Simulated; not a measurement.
# Nd3H: what a guessed cell relaxes into, part 2 of 3

The task: take a trial cell of Nd3H to zero force and stress.

DFT PBE, scalar-relativistic, plane waves, PAW; 4f electrons in the core of a trivalent norm-conserving potential. Earlier steps stand in the parts before.

### 4 Final relaxation

The end of the coarse run is made exact in the group found at a tolerance of 0.06 Å and reduced to its primitive cell.

input.yaml

```yaml
crystal:
  lattice:
    - [4.9019574024, 0.0, 0.0]
    - [0.0, 4.9019574024, 0.0]
    - [0.0, 0.0, 4.6185519784]
  atoms:
    - { symbol: Nd, position: [0.0, 0.5, 0.0] }
    - { symbol: Nd, position: [0.5, 0.0, 0.0] }
    - { symbol: Nd, position: [0.0, 0.0, 0.5] }
    - { symbol: H, position: [0.5, 0.5, 0.5] }
basis:
  ecutwfc: 660
kpoints:
  mp_grid: { grid: [10, 10, 10] }
hamiltonian:
  xc: pbe
  pseudopotentials:
    kind: paw
    paw: { Nd: "pseudopotentials/pbe/nc/lanthanide_3plus/Nd.nc.paw" }
scf:
  occupations: { method: gaussian, width: 0.1 }
output:
  forces: true
  stress: true
  eigenvalues: true
  write_density: true
  write_potential: true
  elf: true
  volumetric_format: npy
relax:
  adjacent_minimum: "off"
  f_tol: 0.01
  max_steps: 80
  cell: { stress_tol: 0.05 }
```

Started as:

```console
$ dft run input.yaml --threads 1 --pin off --max-ram 2560MiB --backend cpu --events-out ev --progress --plain --runs-dir out
```

What it wrote:

```text
Warning: RAYON_NUM_THREADS=1 ignored (pool sized by the plan → 1); use --threads N
Nd: read from a norm-conserving record beside PAW files; such a site has no one-centre terms, and under a hybrid no exact exchange with its core (scaled_semilocal), whatever hamiltonian.pseudopotentials.frozen_core_exchange says
Engine: dft, x86_64-unknown-linux-gnu
Pseudopotentials: kind: paw
Pseudopotential: Nd, nc, valence charge 11, recommended cutoff 653.07327 eV (normal), <dir>
Pseudopotential: H, paw, valence charge 1, recommended cutoff 420 eV (normal), H.paw
Functional definition: PBE
  parameter kappa = 0.804
  parameter beta = 0.06672455060314922
  exchange = pbe_x(kappa = kappa, mu = beta*pi^2/3)
  correlation = pbe_c(beta = beta)
Crystal: 4 atoms, lattice volume = 110.980 Å³
Basis set: ecut = 660 eV, 4263 PW (Γ), exchange–correlation on 90×90×80 points (8 copies of the dense FFT grid, shifted against one another)
Bands: 21, of which v1, the nominal top of the filled ones, is band 17 counted from 1 (16 counted from 0)
Symmetry: 16 space group operations
Space group: P4/mmm (ITA 123), of the structure as read, at distance tolerance 4.8e-5 Å
k-points: 126 of 1000
Non-local potential: Nd, projectors of the file, l = 0: 2, l = 1: 2, l = 2: 2, l = 3: 1
Non-local potential: H, projectors of the file, l = 0: 2, l = 1: 1
PAW form: soft (Blöchl's): semilocal exchange-correlation on the pseudo side does not see the compensation charge
PAW one-centre angular grid: H, 110 points (default); XC on 64 Gauss nodes
Initial density: superposition of atomic densities (chi_scale 0.1, normalization cell, long waves kept (reshape's long-wave potential 0.01 eV rms))
Initial wavefunctions: pseudopotential atomic-orbital guess
Functional: x = pbe(κ = 0.804, μ = 0.2195149727645171), c = pbe(β = 0.06672455060314922)
SCF iter   1: F=—  HF=-3134.270683 eV  |F-HF|=—  |Δ(HF+E_count)|=         —  Δρ=2.75e-2  dr2=2.78e0  ethr=3.10e-3  ⟨swp⟩=4.8  Hψ=10247  notcnv=0
preconditioner: auto → Kerker (q_TF=auto, 2.240 Å⁻¹)  [metal: Δε(μ)=0.011 eV  Ē_g=2.359 eV  σ=0.100 eV  W_gap=0.06  n_scr=18 (ndim 8)  ℏωp=11.1 eV  f_vac=0.000  D(μ)=3.09/eV (n_scr^D=18)]
SCF iter   2: F=—  HF=-3133.793727 eV  |F-HF|=—  |Δ(HF+E_count)|=   4.77e-1  Δρ=1.64e-2  dr2=1.09e0  ethr=3.10e-3  ⟨swp⟩=1.4  Hψ=3715  notcnv=0  defer=15
SCF iter   3: F=—  HF=-3133.505413 eV  |F-HF|=—  |Δ(HF+E_count)|=   2.88e-1  Δρ=3.28e-3  dr2=1.05e-2  ethr=3.10e-3  ⟨swp⟩=2.2  Hψ=3931  notcnv=0  defer=16
SCF iter   4: F=—  HF=-3133.505186 eV  |F-HF|=—  |Δ(HF+E_count)|=   2.27e-4  Δρ=1.01e-3  dr2=1.83e-3  ethr=3.08e-5  ⟨swp⟩=2.1  Hψ=5478  notcnv=0  defer=14
SCF iter   5: F=—  HF=-3133.504983 eV  |F-HF|=—  |Δ(HF+E_count)|=   2.03e-4  Δρ=2.18e-4  dr2=4.84e-5  ethr=5.40e-6  ⟨swp⟩=2.1  Hψ=3512  notcnv=0  defer=14
SCF iter   6: F=—  HF=-3133.504958 eV  |F-HF|=—  |Δ(HF+E_count)|=   2.48e-5  Δρ=4.07e-5  dr2=3.16e-6  ethr=1.42e-7  ⟨swp⟩=2.3  Hψ=4437  notcnv=0  defer=14
SCF iter   7: F=—  HF=-3133.504958 eV  |F-HF|=—  |Δ(HF+E_count)|=   1.40e-8  Δρ=1.17e-5  dr2=1.03e-7  ethr=9.30e-9  ⟨swp⟩=2.3  Hψ=4112  notcnv=0  defer=14
SCF iter   8: F=-3133.504958 eV  HF=-3133.504958 eV  |F-HF|=3.05e-10  |Δ(HF+E_count)|=   1.07e-9  Δρ=1.80e-6  dr2=3.79e-9  ethr=2.94e-10  ⟨swp⟩=11.6  Hψ=21574  notcnv=0
SCF 1 converged in 8 iterations: F = -3133.504958 eV  dr2 = 3.79e-9
relax step   1: F+E_penalty+E_count = -3133.50495809 eV  Δ(F+E_penalty+E_count) = +0.000e0 eV  max|allowed force component| = 1.289e-29 eV/Å  Δτ_max = 0.0000 Å  P = +0.298 GPa  Ω = 110.980 Å³  (8 SCF iters, dr2 threshold 1.00e-7 eV, accepted)
Crystal: 4 atoms, lattice volume = 112.052 Å³
Basis set: ecut = 660 eV, 4319 PW (Γ), exchange–correlation on 90×90×80 points (8 copies of the dense FFT grid, shifted against one another)
Initial density: handed on by an earlier stage of this run
Initial wavefunctions: those handed on with the density
iter 1 solved again at ethr=8.60e-6 eV; its pass at ethr=3.10e-3 eV (dr2=2.92e-3 eV) is discarded
SCF iter   1: F=—  HF=-3133.512150 eV  |F-HF|=—  |Δ(HF+E_count)|=         —  Δρ=9.14e-4  dr2=3.10e-3  ethr=8.60e-6  ⟨swp⟩=2.6  Hψ=18414  notcnv=0
preconditioner: auto → Kerker (q_TF=auto, 2.236 Å⁻¹)  [metal: Δε(μ)=0.008 eV  Ē_g=2.300 eV  σ=0.100 eV  W_gap=0.04  n_scr=18 (ndim 8)  ℏωp=11.1 eV  f_vac=0.000  D(μ)=4.19/eV (n_scr^D=30)]
SCF iter   2: F=—  HF=-3133.511668 eV  |F-HF|=—  |Δ(HF+E_count)|=   4.82e-4  Δρ=5.16e-4  dr2=9.98e-4  ethr=8.60e-6  ⟨swp⟩=1.1  Hψ=2673  notcnv=0
SCF iter   3: F=—  HF=-3133.511459 eV  |F-HF|=—  |Δ(HF+E_count)|=   2.09e-4  Δρ=1.12e-4  dr2=2.42e-5  ethr=2.93e-6  ⟨swp⟩=2.0  Hψ=3193  notcnv=0
SCF iter   4: F=—  HF=-3133.511406 eV  |F-HF|=—  |Δ(HF+E_count)|=   5.29e-5  Δρ=2.18e-5  dr2=8.47e-7  ethr=7.12e-8  ⟨swp⟩=2.5  Hψ=4283  notcnv=0
SCF iter   5: F=-3133.511406 eV  HF=-3133.511406 eV  |F-HF|=1.62e-9  |Δ(HF+E_count)|=   8.63e-8  Δρ=6.81e-6  dr2=7.64e-8  ethr=1.18e-9  ⟨swp⟩=12.3  Hψ=23136  notcnv=0
SCF 2 converged in 5 iterations: F = -3133.511406 eV  dr2 = 7.64e-8
relax step   2: F+E_penalty+E_count = -3133.51140589 eV  Δ(F+E_penalty+E_count) = -6.448e-3 eV  max|allowed force component| = 1.262e-29 eV/Å  Δτ_max = 0.0000 Å  P = +0.007 GPa  Ω = 112.052 Å³  energy of the carried Pulay correction = -2.588e-5 eV  (5 SCF iters, dr2 threshold 4.00e-7 eV, accepted)
Crystal: 4 atoms, lattice volume = 112.912 Å³
Basis set: ecut = 660 eV, 4335 PW (Γ), exchange–correlation on 90×90×80 points (8 copies of the dense FFT grid, shifted against one another)
iter 1 solved again at ethr=1.98e-4 eV; its pass at ethr=3.10e-3 eV (dr2=6.72e-2 eV) is discarded
SCF iter   1: F=—  HF=-3133.570304 eV  |F-HF|=—  |Δ(HF+E_count)|=         —  Δρ=4.22e-3  dr2=6.81e-2  ethr=1.98e-4  ⟨swp⟩=1.6  Hψ=18723  notcnv=0
preconditioner: auto → Kerker (q_TF=auto, 2.234 Å⁻¹)  [metal: Δε(μ)=0.004 eV  Ē_g=2.282 eV  σ=0.100 eV  W_gap=0.02  n_scr=18 (ndim 8)  ℏωp=11.1 eV  f_vac=0.000  D(μ)=4.08/eV (n_scr^D=30)]
SCF iter   2: F=—  HF=-3133.560171 eV  |F-HF|=—  |Δ(HF+E_count)|=   1.01e-2  Δρ=2.44e-3  dr2=2.26e-2  ethr=1.98e-4  ⟨swp⟩=1.2  Hψ=2667  notcnv=0
SCF iter   3: F=—  HF=-3133.555841 eV  |F-HF|=—  |Δ(HF+E_count)|=   4.33e-3  Δρ=5.16e-4  dr2=5.44e-4  ethr=6.64e-5  ⟨swp⟩=2.0  Hψ=3222  notcnv=0
SCF iter   4: F=—  HF=-3133.555827 eV  |F-HF|=—  |Δ(HF+E_count)|=   1.32e-5  Δρ=2.08e-4  dr2=1.34e-4  ethr=1.60e-6  ⟨swp⟩=3.0  Hψ=5246  notcnv=0
SCF iter   5: F=—  HF=-3133.555750 eV  |F-HF|=—  |Δ(HF+E_count)|=   7.77e-5  Δρ=4.94e-5  dr2=4.05e-6  ethr=3.93e-7  ⟨swp⟩=2.0  Hψ=3236  notcnv=0
SCF iter   6: F=-3133.555751 eV  HF=-3133.555751 eV  |F-HF|=3.48e-8  |Δ(HF+E_count)|=   8.91e-7  Δρ=1.10e-5  dr2=1.21e-7  ethr=1.18e-9  ⟨swp⟩=13.9  Hψ=24955  notcnv=0
SCF 3 converged in 6 iterations: F = -3133.555751 eV  dr2 = 1.21e-7
relax step   3: F+E_penalty+E_count = -3133.55575058 eV  Δ(F+E_penalty+E_count) = -4.434e-2 eV  max|allowed force component| = 8.382e-29 eV/Å  Δτ_max = 0.0000 Å  P = -0.250 GPa  Ω = 112.912 Å³  energy of the carried Pulay correction = -4.460e-5 eV  (6 SCF iters, dr2 threshold 4.00e-7 eV, accepted)
[... from here on, the SCF cycles and remarks between the steps are left out ...]
relax step   4: F+E_penalty+E_count = -3133.61134153 eV  Δ(F+E_penalty+E_count) = -5.559e-2 eV  max|allowed force component| = 1.395e-29 eV/Å  Δτ_max = 0.0000 Å  P = +0.093 GPa  Ω = 111.983 Å³  energy of the carried Pulay correction = -2.001e-5 eV  (6 SCF iters, dr2 threshold 4.00e-7 eV, accepted)
relax step   5: F+E_penalty+E_count = -3133.74737720 eV  Δ(F+E_penalty+E_count) = -1.360e-1 eV  max|allowed force component| = 6.138e-30 eV/Å  Δτ_max = 0.0000 Å  P = +0.571 GPa  Ω = 111.057 Å³  energy of the carried Pulay correction = +4.742e-6 eV  (6 SCF iters, dr2 threshold 4.00e-7 eV, accepted)
relax step   6: F+E_penalty+E_count = -3133.98217814 eV  Δ(F+E_penalty+E_count) = -2.348e-1 eV  max|allowed force component| = 2.391e-30 eV/Å  Δτ_max = 0.0000 Å  P = +0.966 GPa  Ω = 109.642 Å³  energy of the carried Pulay correction = +4.180e-5 eV  (6 SCF iters, dr2 threshold 4.00e-7 eV, accepted)
relax step   7: F+E_penalty+E_count = -3134.08703960 eV  Δ(F+E_penalty+E_count) = -1.049e-1 eV  max|allowed force component| = 2.367e-30 eV/Å  Δτ_max = 0.0000 Å  P = +1.530 GPa  Ω = 108.224 Å³  energy of the carried Pulay correction = +7.941e-5 eV  (7 SCF iters, dr2 threshold 4.00e-7 eV, accepted)
relax step   8: F+E_penalty+E_count = -3134.03133742 eV  Δ(F+E_penalty+E_count) = +5.570e-2 eV  max|allowed force component| = 7.790e-30 eV/Å  Δτ_max = 0.0000 Å  P = -2.473 GPa  Ω = 122.410 Å³  energy of the carried Pulay correction = -2.565e-4 eV  (7 SCF iters, dr2 threshold 4.00e-7 eV, rejected (line search))
relax step   9: F+E_penalty+E_count = -3134.10864627 eV  Δ(F+E_penalty+E_count) = -2.161e-2 eV  max|allowed force component| = 4.536e-29 eV/Å  Δτ_max = 0.0000 Å  P = -0.099 GPa  Ω = 113.223 Å³  energy of the carried Pulay correction = -4.395e-5 eV  (10 SCF iters, accepted)
relax step  10: F+E_penalty+E_count = -3134.10879454 eV  Δ(F+E_penalty+E_count) = -1.483e-4 eV  max|allowed force component| = 2.342e-30 eV/Å  Δτ_max = 0.0000 Å  P = -0.006 GPa  Ω = 112.917 Å³  energy of the carried Pulay correction = -3.654e-5 eV  (5 SCF iters, dr2 threshold 7.81e-8 eV, accepted)
relax step  11: F+E_penalty+E_count = -3134.12804163 eV  Δ(F+E_penalty+E_count) = -1.925e-2 eV  max|allowed force component| = 7.149e-30 eV/Å  Δτ_max = 0.0000 Å  P = +0.307 GPa  Ω = 112.917 Å³  stress off target by 4.50e-1 GPa  SCF on the basis re-selected at this cell (its energy is not comparable with the rows above)  (7 SCF iters)
relax step  12: F+E_penalty+E_count = -3134.12979144 eV  Δ(F+E_penalty+E_count) = -1.750e-3 eV  max|allowed force component| = 8.924e-30 eV/Å  Δτ_max = 0.0000 Å  P = +0.060 GPa  Ω = 113.904 Å³  energy of the carried Pulay correction = -2.306e-5 eV  (5 SCF iters, dr2 threshold 4.00e-7 eV, accepted)
relax step  13: F+E_penalty+E_count = -3134.12986675 eV  Δ(F+E_penalty+E_count) = -7.531e-5 eV  max|allowed force component| = 8.924e-30 eV/Å  Δτ_max = 0.0000 Å  P = +0.001 GPa  Ω = 114.147 Å³  energy of the carried Pulay correction = -2.871e-5 eV  (5 SCF iters, dr2 threshold 2.10e-8 eV, accepted)
iter 1 solved again at ethr=1.98e-7 eV; its pass at ethr=3.10e-3 eV (dr2=6.74e-5 eV) is discarded
SCF iter   1: F=—  HF=-3134.129821 eV  |F-HF|=—  |Δ(HF+E_count)|=         —  Δρ=5.32e-6  dr2=7.96e-9  ethr=1.98e-7  ⟨swp⟩=3.7  Hψ=19390  notcnv=0
eigensolver tolerance schedule: the retry pair's looser diagonalisation over-reported the residual by 8467.20 of it (diagonalisation noise at 1.18 of the residual, at the tolerance the schedule requests for it); recorded, not acted on — ethr = c·dr2/N_el stays at c = 1.0e-1
preconditioner: auto → Kerker (q_TF=auto, 2.230 Å⁻¹)  [metal: Δε(μ)=0.006 eV  Ē_g=2.407 eV  σ=0.100 eV  W_gap=0.04  n_scr=22 (ndim 8)  ℏωp=11.0 eV  f_vac=0.000  D(μ)=2.81/eV (n_scr^D=18)]
SCF iter   2: F=—  HF=-3134.129893 eV  |F-HF|=—  |Δ(HF+E_count)|=   7.16e-5  Δρ=2.83e-6  dr2=3.88e-9  ethr=2.34e-11  ⟨swp⟩=3.7  Hψ=6774  notcnv=0
SCF iter   3: F=—  HF=-3134.129893 eV  |F-HF|=—  |Δ(HF+E_count)|=   5.37e-8  Δρ=7.23e-7  dr2=9.71e-10  ethr=1.14e-11  ⟨swp⟩=2.3  Hψ=3847  notcnv=0
SCF iter   4: F=—  HF=-3134.129893 eV  |F-HF|=—  |Δ(HF+E_count)|=   1.03e-9  Δρ=6.31e-7  dr2=2.53e-10  ethr=2.86e-12  ⟨swp⟩=2.0  Hψ=3047  notcnv=0
SCF iter   5: F=—  HF=-3134.129893 eV  |F-HF|=—  |Δ(HF+E_count)|=   1.37e-9  Δρ=1.92e-7  dr2=4.15e-11  ethr=1.00e-12  ⟨swp⟩=2.0  Hψ=3469  notcnv=0
SCF iter   6: F=-3134.129893 eV  HF=-3134.129893 eV  |F-HF|=9.09e-13  |Δ(HF+E_count)|=  4.55e-12  Δρ=3.93e-8  dr2=2.49e-12  ethr=1.00e-12  ⟨swp⟩=6.4  Hψ=13717  notcnv=0
SCF 14 converged in 6 iterations: F = -3134.129893 eV  dr2 = 2.49e-12
relax step  14: F+E_penalty+E_count = -3134.12989281 eV  Δ(F+E_penalty+E_count) = -2.606e-5 eV  max|allowed force component| = 9.220e-30 eV/Å  Δτ_max = 0.0000 Å  P = +0.001 GPa  Ω = 114.147 Å³  stress off target by 1.23e-3 GPa  SCF on the basis re-selected at this cell (its energy is not comparable with the rows above)  (6 SCF iters)
basis re-selected at this cell: Δ(F+E_penalty+E_count) = -2.606e-5 eV, ΔP = -0.000 GPa vs the last step (what re-selecting the basis moved, of the pressure what is left beyond the Pulay correction that the steps carried, after the strain that the cell walked since its last selection, with what the two solves' SCF thresholds leave and, on support functions, any second-order correction that the steps lacked; it is no measure of the basis error at this ecutwfc). This SCF's stress stands 1.23e-3 GPa from its target on what of the cell is left free (relax.cell.stress_tol is 5.00e-2 GPa) and its largest allowed force component is 9.22e-30 eV/Å (relax.f_tol is 1.00e-2 eV/Å): within both
SCF converged after 6 iterations
Free energy (F): -3134.129893 eV
Harris-Foulkes:  -3134.129893 eV  (|F-HF|=9.09e-13)
Internal energy: -3134.115856 eV  (E = F + TS)
E sigma→0 (E₀):  -3134.122874 eV
Entropy (-TS):   -0.014037 eV (-3.509 meV/atom)
Fermi energy:    9.783716 eV
--- Per-component energies (eV) ---
  E_band       = -253.758719
  E_kinetic    = 737.582124
  E_local      = -1553.527401  (includes V_loc(G=0)·N_el)
  E_nonlocal   = 158.055635
  E_hartree    = 477.603042
  E_xc         = -771.887957
  E_vxc        = -550.619521  (∫ρ·V_xc dr)
  E_paw        = -0.369077  (= ΣΔE_a)
  E_vpaw       = -0.455669  (= ΣTr[D̂ρ^β])
  E_aug_tail   = -0.000002  (compensation charges beyond the density's cutoff)
  E_ewald      = -2181.572220
  E_smearing   = -0.014037  (= −TS)
  E_closure    = 0.000000  (closes the sum)
  Σ components = -3134.129893   (vs F -3134.129893, Δ=0.00e0)
--- Forces (eV/Å), atoms counted from 1 ---
  atom   1  Nd     0.00000000    -0.00000000     0.00000000
  atom   2  Nd     0.00000000     0.00000000     0.00000000
  atom   3  Nd    -0.00000000    -0.00000000     0.00000000
  atom   4  H      0.00000000     0.00000000     0.00000000
  max |Σ_I F_I| component: 1.14e-29 eV/Å
--- Stress (GPa, compression-positive) ---
        0.001234       0.000000       0.000000
        0.000000       0.001234       0.000000
        0.000000       0.000000       0.000310
  P = ⅓ Tr σ = 0.0009 GPa (0.009 kbar)
--- Band table (eV; the first three rows and the last of 126) ---
  k-point 0: bands = ["-28.4714", "-28.4135", "-27.6350", "-10.1434", "-10.1434", "-9.5576", "-9.5576", "-9.2431", "-9.0858", "-8.3501", "-8.3501", "-8.3240", "5.1600", "7.0637", "8.0688", "8.1167", "8.3669", "11.0027", "11.0027", "11.4302", "12.1100"]
  k-point 1: bands = ["-28.4621", "-28.4071", "-27.6314", "-10.1044", "-10.1044", "-9.5484", "-9.5484", "-9.3163", "-9.1683", "-8.4269", "-8.3829", "-8.3829", "5.3121", "7.3100", "8.1737", "8.4112", "8.6270", "10.7888", "10.7888", "11.5824", "11.8227"]
  k-point 2: bands = ["-28.4375", "-28.3903", "-27.6220", "-9.9940", "-9.9940", "-9.5231", "-9.5231", "-9.5002", "-9.3773", "-8.6882", "-8.4787", "-8.4787", "5.7232", "7.9617", "8.4835", "9.2009", "9.3395", "10.3178", "10.3178", "11.2468", "11.2468"]
  k-point 125: bands = ["-28.3583", "-28.3583", "-27.5981", "-10.2531", "-10.1392", "-10.1392", "-9.6364", "-9.4003", "-9.3487", "-8.5755", "-8.5722", "-8.5722", "6.3540", "7.7801", "7.7801", "7.9573", "8.7670", "10.8813", "11.3773", "11.3773", "11.4959"]
--- Relaxed structure (12 steps of the walk, 11 accepted, 2 SCFs on fresh bases) ---
  F+E_penalty+E_count = -3134.12989281 eV   max|allowed force component| = 9.220e-30 eV/Å   (the final SCF, on the basis selected at the relaxed cell)
  cell:  # Å, volume = 114.1469 Å³
    - [5.702053505855972, -2.48023655952833e-33, 0.0]
    - [-2.48023655952833e-33, 5.702053505855972, 0.0]
    - [0.0, 0.0, 3.5107634931739615]
  atoms:
    - { symbol: Nd, position: [2.3821724909198697e-35, 0.5, 0.0] }
    - { symbol: Nd, position: [0.5, 1.2807875144306304e-35, 0.0] }
    - { symbol: Nd, position: [-5.032459843753842e-35, -6.98061685591788e-36, 0.5] }
    - { symbol: H, position: [0.5, 0.5, 0.5] }
```

It took 9.1 min on 1 thread of Intel Xeon at 2.70GHz, shared host; peak memory 0.74 GiB.

Relaxation path:

| step | E - E(step 1) (eV/cell) | largest force component (eV/Å) | pressure (GPa) | volume (Å³) |
| --- | --- | --- | --- | --- |
| 1 | 0.0000 | 0.0000 | 0.30 | 110.98 |
| 2 | -0.0064 | 0.0000 | 0.01 | 112.05 |
| 3 | -0.0508 | 0.0000 | -0.25 | 112.91 |
| 4 | -0.1064 | 0.0000 | 0.09 | 111.98 |
| 5 | -0.2424 | 0.0000 | 0.57 | 111.06 |
| 6 | -0.4772 | 0.0000 | 0.97 | 109.64 |
| 7 | -0.5821 | 0.0000 | 1.53 | 108.22 |
| 8 | -0.5264 | 0.0000 | -2.47 | 122.41 |
| 9 | -0.6037 | 0.0000 | -0.10 | 113.22 |
| 10 | -0.6038 | 0.0000 | -0.01 | 112.92 |
| 11 | -0.6231 | 0.0000 | 0.31 | 112.92 |
| 12 | -0.6248 | 0.0000 | 0.06 | 113.90 |
| 13 | -0.6249 | 0.0000 | 0.00 | 114.15 |
| 14 | -0.6249 | 0.0000 | 0.00 | 114.15 |

Step 1 is the start. Steps 11, 14 each repeat the geometry before them on a plane-wave basis chosen anew, so the energy can jump there without any move. Step 8 was tried and not accepted.

|  | before | after | change |
| --- | --- | --- | --- |
| a (Å) | 4.902 | 5.702 | +16.3 % |
| b (Å) | 4.902 | 5.702 | +16.3 % |
| c (Å) | 4.619 | 3.511 | -24.0 % |
| volume (Å³/atom) | 27.75 | 28.54 | +2.9 % |
| shortest distance (Å) | 3.367 | 3.348 | -0.6 % |
| space group (0.01 Å) | P4/mmm | P4/mmm | same |

The run keeps the 16 symmetry operations of the start, so it could not have lowered the symmetry.

Density in a lattice plane of the grid's cell (edges 5.70 and 3.51 Å, at 0.500 of the third edge), which holds Nd and H.

Ten even steps from ' ' (0.03 e/Å³) to '@' (2.13 e/Å³):
```
==**@@##--                              --##@@**
@@@@%%==..                              ..==%%@@
++++--..                                  ..--++
......                  ..                  ....
                    ..::--::..                  
                    ..--++--..                  
                    ..::--::..                  
......                  ..                  ....
++++--..                                  ..--++
@@@@%%==..                              ..==%%@@
==**@@##--                              --##@@**
..--%%%%==..                          ..==%%%%--
```
Columns run along the first of these edges and rows up along the second, over one cell in 24 and 12 even steps from the bottom left corner. Atoms in the plane (fractional): Nd at (0.00, 0.00), H at (0.50, 0.50).

ELF in the same plane.

Values, 8 rows by 12 columns:
```
0.53 0.83 0.64 0.05 0.06 0.23 0.32 0.23 0.06 0.05 0.64 0.83
0.79 0.66 0.20 0.05 0.27 0.80 0.92 0.80 0.27 0.05 0.20 0.66
0.30 0.21 0.10 0.13 0.62 0.98 1.00 0.98 0.62 0.13 0.10 0.21
0.27 0.24 0.18 0.22 0.73 1.00 1.00 1.00 0.73 0.22 0.18 0.24
0.30 0.21 0.10 0.13 0.62 0.98 1.00 0.98 0.62 0.13 0.10 0.21
0.79 0.66 0.20 0.05 0.27 0.80 0.92 0.80 0.27 0.05 0.20 0.66
0.53 0.83 0.64 0.05 0.06 0.23 0.32 0.23 0.06 0.05 0.64 0.83
0.02 0.63 0.80 0.09 0.03 0.07 0.08 0.07 0.03 0.09 0.80 0.63
```
Columns run along the first of these edges and rows up along the second, over one cell in 12 and 8 even steps from the bottom left corner. Atoms in the plane (fractional): Nd at (0.00, 0.00), H at (0.50, 0.50).

Both are smooth fields of the valence electrons: close to the nuclei they are not physical.

The highest ELF values outside the cores: 1.00 at H; 0.58 between the atoms, 2.1 Å from Nd.

[end of part 2 of 3]
